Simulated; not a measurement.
# CH4AlClFNO: single points with varied inputs, part 2 of 2

Gaussian basis; the settings change from run to run.

## 7. wB97X/aug-pcseg-2

Set apart from the defaults: charge -1, multiplicity 2, high accuracy, the search for lower states set to light.

in.yaml

```yaml
crystal:
  periodic: [false, false, false]
  atoms:
    - {symbol: N, position_ang: [-0.824481, -1.597241, 0.240157]}
    - {symbol: C, position_ang: [0.061598, -0.908530, -0.392881]}
    - {symbol: O, position_ang: [1.655477, 1.349206, 0.577847]}
    - {symbol: F, position_ang: [0.870826, -1.651097, -1.105897]}
    - {symbol: Al, position_ang: [0.154996, 1.182425, -0.228627]}
    - {symbol: Cl, position_ang: [-1.599103, 1.288598, 1.075403]}
    - {symbol: H, position_ang: [-1.474855, -1.053682, 0.808008]}
    - {symbol: H, position_ang: [-0.879429, -2.607883, 0.196174]}
    - {symbol: H, position_ang: [2.212249, 2.119041, 0.488381]}
    - {symbol: H, position_ang: [-0.094179, 1.827962, -1.655564]}
basis:
  gaussian: {orbitals: aug-pcseg-2}
total_charge: -1
magnetization: {spin_polarized: true, initial_magnetization: 1}
hamiltonian: {xc: {name: wB97X}}
accuracy: high
scf: {lower_state_search: light}
output: {forces: true}
```

The run is started by

```console
> dft run in.yaml --threads 4 --pin off --events-out ev --progress --plain --max-ram 10444MiB
```

Log, shortened:

```text
Functional definition: wB97X
  name "wB97X"
  cite "Chai & Head-Gordon, J. Chem. Phys. 128, 084106 (2008) doi:10.1063/1.2834918"
  cite "Becke, J. Chem. Phys. 107, 8554 (1997) doi:10.1063/1.475007"
[...]
  # The coefficients of nought are those of the uniform gas.
[...]
      + exact_x_lr(omega)
[...]
      + integral(e_c_pw_opposite_spin*poly(b97_u_opposite, 1, cos1, cos2, cos3, cos4))
5855 factors; integrals over basis functions are off by at most 3.9e-9 eV
947 factors; integrals over basis functions are off by at most 2.1e-9 eV
[...]
mean field -26481.01139342 eV, -973.1592192338 hartree, gradient 9.8e-8 eV, S^2 0.754501; 6 other end points of the search recorded, 0 dependent functions left out
[...]
reference -26481.01139205 eV, -973.1592191838 hartree; 33, 32 occupied and 343, 344 virtual orbitals, 5855 factors
Total energy: -26481.01139205 eV, -973.1592191838 hartree
Atom 0 at    -0.824481    -1.597241     0.240157 Å, force    -4.088446    -3.247047     2.906004 eV/Å
Atom 1 at     0.061598    -0.908530    -0.392881 Å, force     1.635310     6.562978    -0.883813 eV/Å
Atom 2 at     1.655477     1.349206     0.577847 Å, force     0.869572     0.914612     0.318548 eV/Å
Atom 3 at     0.870826    -1.651097    -1.105897 Å, force     2.007399    -2.189716    -1.779424 eV/Å
Atom 4 at     0.154996     1.182425    -0.228627 Å, force    -0.266959    -3.039529    -0.677574 eV/Å
Atom 5 at    -1.599103     1.288598     1.075403 Å, force    -0.457738     0.655523     0.391467 eV/Å
Atom 6 at    -1.474855    -1.053682     0.808008 Å, force     0.348831    -0.774563    -0.341837 eV/Å
Atom 7 at    -0.879429    -2.607883     0.196174 Å, force    -0.068486     0.468263     0.079760 eV/Å
Atom 8 at     2.212249     2.119041     0.488381 Å, force    -0.060354    -0.004281     0.043514 eV/Å
Atom 9 at    -0.094179     1.827962    -1.655564 Å, force     0.080871     0.653761    -0.056644 eV/Å
Dipole moment:    -0.029968    -0.207715     0.194545 e Å
```

Run time: 5.6 min. Hardware: 4 threads, shared host; peak memory 7.4 GiB.

Largest force 6.821 eV/Å, ⟨S²⟩ 0.755.

## 8. LC-wPBE/pcseg-2

Options: a grid of angular degree 47, high accuracy.

Edit in.yaml of step 7 so:

```diff
@@ -14,8 +14,4 @@
 basis:
-  gaussian: {orbitals: aug-pcseg-2}
-total_charge: -1
-magnetization: {spin_polarized: true, initial_magnetization: 1}
-hamiltonian: {xc: {name: wB97X}}
+  gaussian: {orbitals: pcseg-2, final_grid: {core_spheres: 20, valence_spheres: 16, degree: 47}}
+hamiltonian: {xc: {name: LC-wPBE}}
 accuracy: high
-scf: {lower_state_search: light}
-output: {forces: true}
```

The command is unchanged.

Log, shortened:

```text
Functional definition: LC-wPBE
  name "LC-wPBE"
  cite "Vydrov & Scuseria, J. Chem. Phys. 125, 234109 (2006) doi:10.1063/1.2409292"
  cite "Heyd & Scuseria, J. Chem. Phys. 120, 7274 (2004) doi:10.1063/1.1668634"
  cite "Ernzerhof & Perdew, J. Chem. Phys. 109, 3313 (1998) doi:10.1063/1.476928"
  cite "Perdew, Burke & Ernzerhof, Phys. Rev. Lett. 77, 3865 (1996) doi:10.1103/PhysRevLett.77.3865"
  parent pbe
[...]
4410 factors; integrals over basis functions are off by at most 3.1e-8 eV
799 factors; integrals over basis functions are off by at most 2.6e-9 eV
[...]
mean field -26472.96009957 eV, -972.8633396424 hartree, gradient 8.5e-8 eV, S^2 0.000000; 0 other end points of the search recorded, 0 dependent functions left out
reference -26472.96009957 eV, -972.8633396424 hartree; 32, 32 occupied and 212, 212 virtual orbitals, 4410 factors
Total energy: -26472.96009957 eV, -972.8633396424 hartree
```

Run time: 14 s. Hardware: 4 threads, shared host; peak memory 1.8 GiB.

## 9. r2SCAN/x2c-TZVPPall

Set apart from the defaults: unrestricted orbitals, atoms shaken by 0.08 Å, finite nuclei.

in.yaml

```yaml
crystal:
  periodic: [false, false, false]
  atoms:
    - {symbol: N, position_ang: [-0.746884, -1.635397, 0.449197]}
    - {symbol: C, position_ang: [-0.024899, -0.908094, -0.449557]}
    - {symbol: O, position_ang: [1.631054, 1.479240, 0.533421]}
    - {symbol: F, position_ang: [0.909396, -1.676810, -1.086262]}
    - {symbol: Al, position_ang: [0.182822, 1.171510, -0.198380]}
    - {symbol: Cl, position_ang: [-1.443579, 1.373969, 1.028863]}
    - {symbol: H, position_ang: [-1.472303, -1.135744, 0.820214]}
    - {symbol: H, position_ang: [-0.984674, -2.664336, 0.281928]}
    - {symbol: H, position_ang: [2.100751, 2.081554, 0.652097]}
    - {symbol: H, position_ang: [-0.117405, 1.875594, -1.692340]}
basis:
  gaussian: {orbitals: x2c-TZVPPall, nuclear_model: gaussian}
magnetization: {spin_polarized: true, initial_magnetization: 0}
hamiltonian: {xc: {name: r2SCAN}}
output: {forces: true}
```

The command is unchanged.

Log, shortened:

```text
Functional definition: r2SCAN
  name "r2SCAN"
  cite "Furness, Kaplan, Ning, Perdew & Sun, J. Phys. Chem. Lett. 11, 8208 (2020) doi:10.1021/acs.jpclett.0c02405"
  cite "Furness, Kaplan, Ning, Perdew & Sun, J. Phys. Chem. Lett. 11, 9248 (2020) doi:10.1021/acs.jpclett.0c03077"
  parent r2scan
[...]
1442 factors; their error is unknown
[...]
mean field -26530.78915484 eV, -974.9885182255 hartree, gradient 4.6e-5 eV, S^2 0.000000; 0 other end points of the search recorded, 0 dependent functions left out
[...]
reference -26530.78916991 eV, -974.9885187796 hartree; 32, 32 occupied and 232, 232 virtual orbitals, 1442 factors
Total energy: -26530.78916991 eV, -974.9885187796 hartree
Relativity: scalar
Atom 0 at    -0.746884    -1.635397     0.449197 Å, force     2.272622    -2.228035    -4.348126 eV/Å
Atom 1 at    -0.024899    -0.908094    -0.449557 Å, force     1.205978    -2.424845     2.073236 eV/Å
Atom 2 at     1.631054     1.479240     0.533421 Å, force   -10.606988   -14.927466    -2.424233 eV/Å
Atom 3 at     0.909396    -1.676810    -1.086262 Å, force    -1.823320     0.884636     0.622149 eV/Å
Atom 4 at     0.182822     1.171510    -0.198380 Å, force    -0.083377     0.763308    -2.764144 eV/Å
Atom 5 at    -1.443579     1.373969     1.028863 Å, force    -1.636415     0.112895     1.267999 eV/Å
Atom 6 at    -1.472303    -1.135744     0.820214 Å, force    -2.238136     1.889312     1.525724 eV/Å
Atom 7 at    -0.984674    -2.664336     0.281928 Å, force     1.010951     1.691834     0.416962 eV/Å
Atom 8 at     2.100751     2.081554     0.652097 Å, force    11.669203    14.759715     2.892424 eV/Å
Atom 9 at    -0.117405     1.875594    -1.692340 Å, force     0.229481    -0.521353     0.738010 eV/Å
Dipole moment:    -0.241860    -1.192120     0.120760 e Å
```

Wall time 8.5 s (4 threads, shared host); peak memory 0.53 GiB.

Largest force 19.036 eV/Å, dipole 5.87 D, ⟨S²⟩ 0.000.

## 10. r2SCANh/def2-mTZVP

Options: D3(BJ) with three-body dispersion, the search for lower states set to off.

in.yaml

```yaml
crystal:
  periodic: [false, false, false]
  atoms:
    - {symbol: N, position_ang: [-0.824481, -1.597241, 0.240157]}
    - {symbol: C, position_ang: [0.061598, -0.908530, -0.392881]}
    - {symbol: O, position_ang: [1.655477, 1.349206, 0.577847]}
    - {symbol: F, position_ang: [0.870826, -1.651097, -1.105897]}
    - {symbol: Al, position_ang: [0.154996, 1.182425, -0.228627]}
    - {symbol: Cl, position_ang: [-1.599103, 1.288598, 1.075403]}
    - {symbol: H, position_ang: [-1.474855, -1.053682, 0.808008]}
    - {symbol: H, position_ang: [-0.879429, -2.607883, 0.196174]}
    - {symbol: H, position_ang: [2.212249, 2.119041, 0.488381]}
    - {symbol: H, position_ang: [-0.094179, 1.827962, -1.655564]}
basis:
  gaussian: {orbitals: def2-mTZVP}
hamiltonian: {xc: {name: r2SCANh}, dispersion: d3bjatm}
scf: {lower_state_search: off}
```

Same command.

Log, shortened:

```text
Functional definition: r2SCANh
  name "r2SCANh"
  cite "Bursch, Neugebauer, Ehlert & Grimme, J. Chem. Phys. 156, 134105 (2022) doi:10.1063/5.0086040"
  cite "Furness, Kaplan, Ning, Perdew & Sun, J. Phys. Chem. Lett. 11, 8208 (2020) doi:10.1021/acs.jpclett.0c02405"
  cite "Furness, Kaplan, Ning, Perdew & Sun, J. Phys. Chem. Lett. 11, 9248 (2020) doi:10.1021/acs.jpclett.0c03077"
  parent r2scan
[...]
1253 factors; their error is unknown
[...]
mean field -26476.04865703 eV, -972.9768420356 hartree, gradient 4.2e-6 eV, S^2 0.000000; 0 other end points of the search recorded, 0 dependent functions left out
reference -26476.04866860 eV, -972.9768424608 hartree; 32, 32 occupied and 105, 105 virtual orbitals, 1253 factors
Total energy: -26476.11677519 eV, -972.9793453317 hartree
Checks for a lower state left out: stability, starts, cluster_reference, orbital_swaps, neighbouring_geometries, increment
```

Wall time 1.8 s (4 threads, shared host); peak memory 0.32 GiB.

## 11. All runs side by side

| level | charge | multiplicity | geometry | functions | energy (eV) | time |
| --- | --- | --- | --- | --- | --- | --- |
| CAM-B3LYP/aug-pcseg-2 | 0 | 1 | shaken | 376 | -26530.943 | 11 s |
| revPBE0/def2-mTZVP | 1 | 2 | relaxed | 137 | -26465.023 | 14 s |
| BHLYP/cc-pVDZ | 0 | 1 | relaxed | 112 | -26475.757 | 1.4 s |
| wB97X-V/cc-pVTZ-DK | 0 | 1 | relaxed | 244 | -26532.719 | 11 s |
| CCSD(T)/aug-cc-pVDZ | 0 | 1 | relaxed | 182 | -26436.553 | 43 s |
| wB97X/aug-pcseg-2 | -1 | 2 | relaxed | 376 | -26481.011 | 5.6 min |
| LC-wPBE/pcseg-2 | 0 | 1 | relaxed | 244 | -26472.960 | 14 s |
| r2SCAN/x2c-TZVPPall | 0 | 1 | shaken | 264 | -26530.789 | 8.5 s |
| r2SCANh/def2-mTZVP | 0 | 1 | relaxed | 137 | -26476.117 | 1.8 s |

## 12. Outcome

This closing draws on all 2 parts.

```
                                         quantity                       value
                                             runs                           9
                                         quickest        BHLYP/cc-pVDZ, 1.4 s
                                          slowest  wB97X/aug-pcseg-2, 5.6 min
spread of total energies, same state and geometry                     96.2 eV
                  dipole, same state and geometry              5.14 to 5.17 D
```

**Reading.** Run time spans a factor of 240, from BHLYP/cc-pVDZ to wB97X/aug-pcseg-2. The jobs differ in tasks and options as well as level. The totals spread over 96 eV; they can't be compared across methods or bases. Some of these runs are scalar-relativistic and others not, which shifts the totals of all-electron atoms past neon by eV; core potentials, where a basis has them, take the core out of the total altogether. At the PBE0-D4/def2-TZVP geometry and in the same state, runs without warnings or point charges leave forces up to 0.59 eV/Å (BHLYP/cc-pVDZ), against 19.0 eV/Å where the atoms were moved.
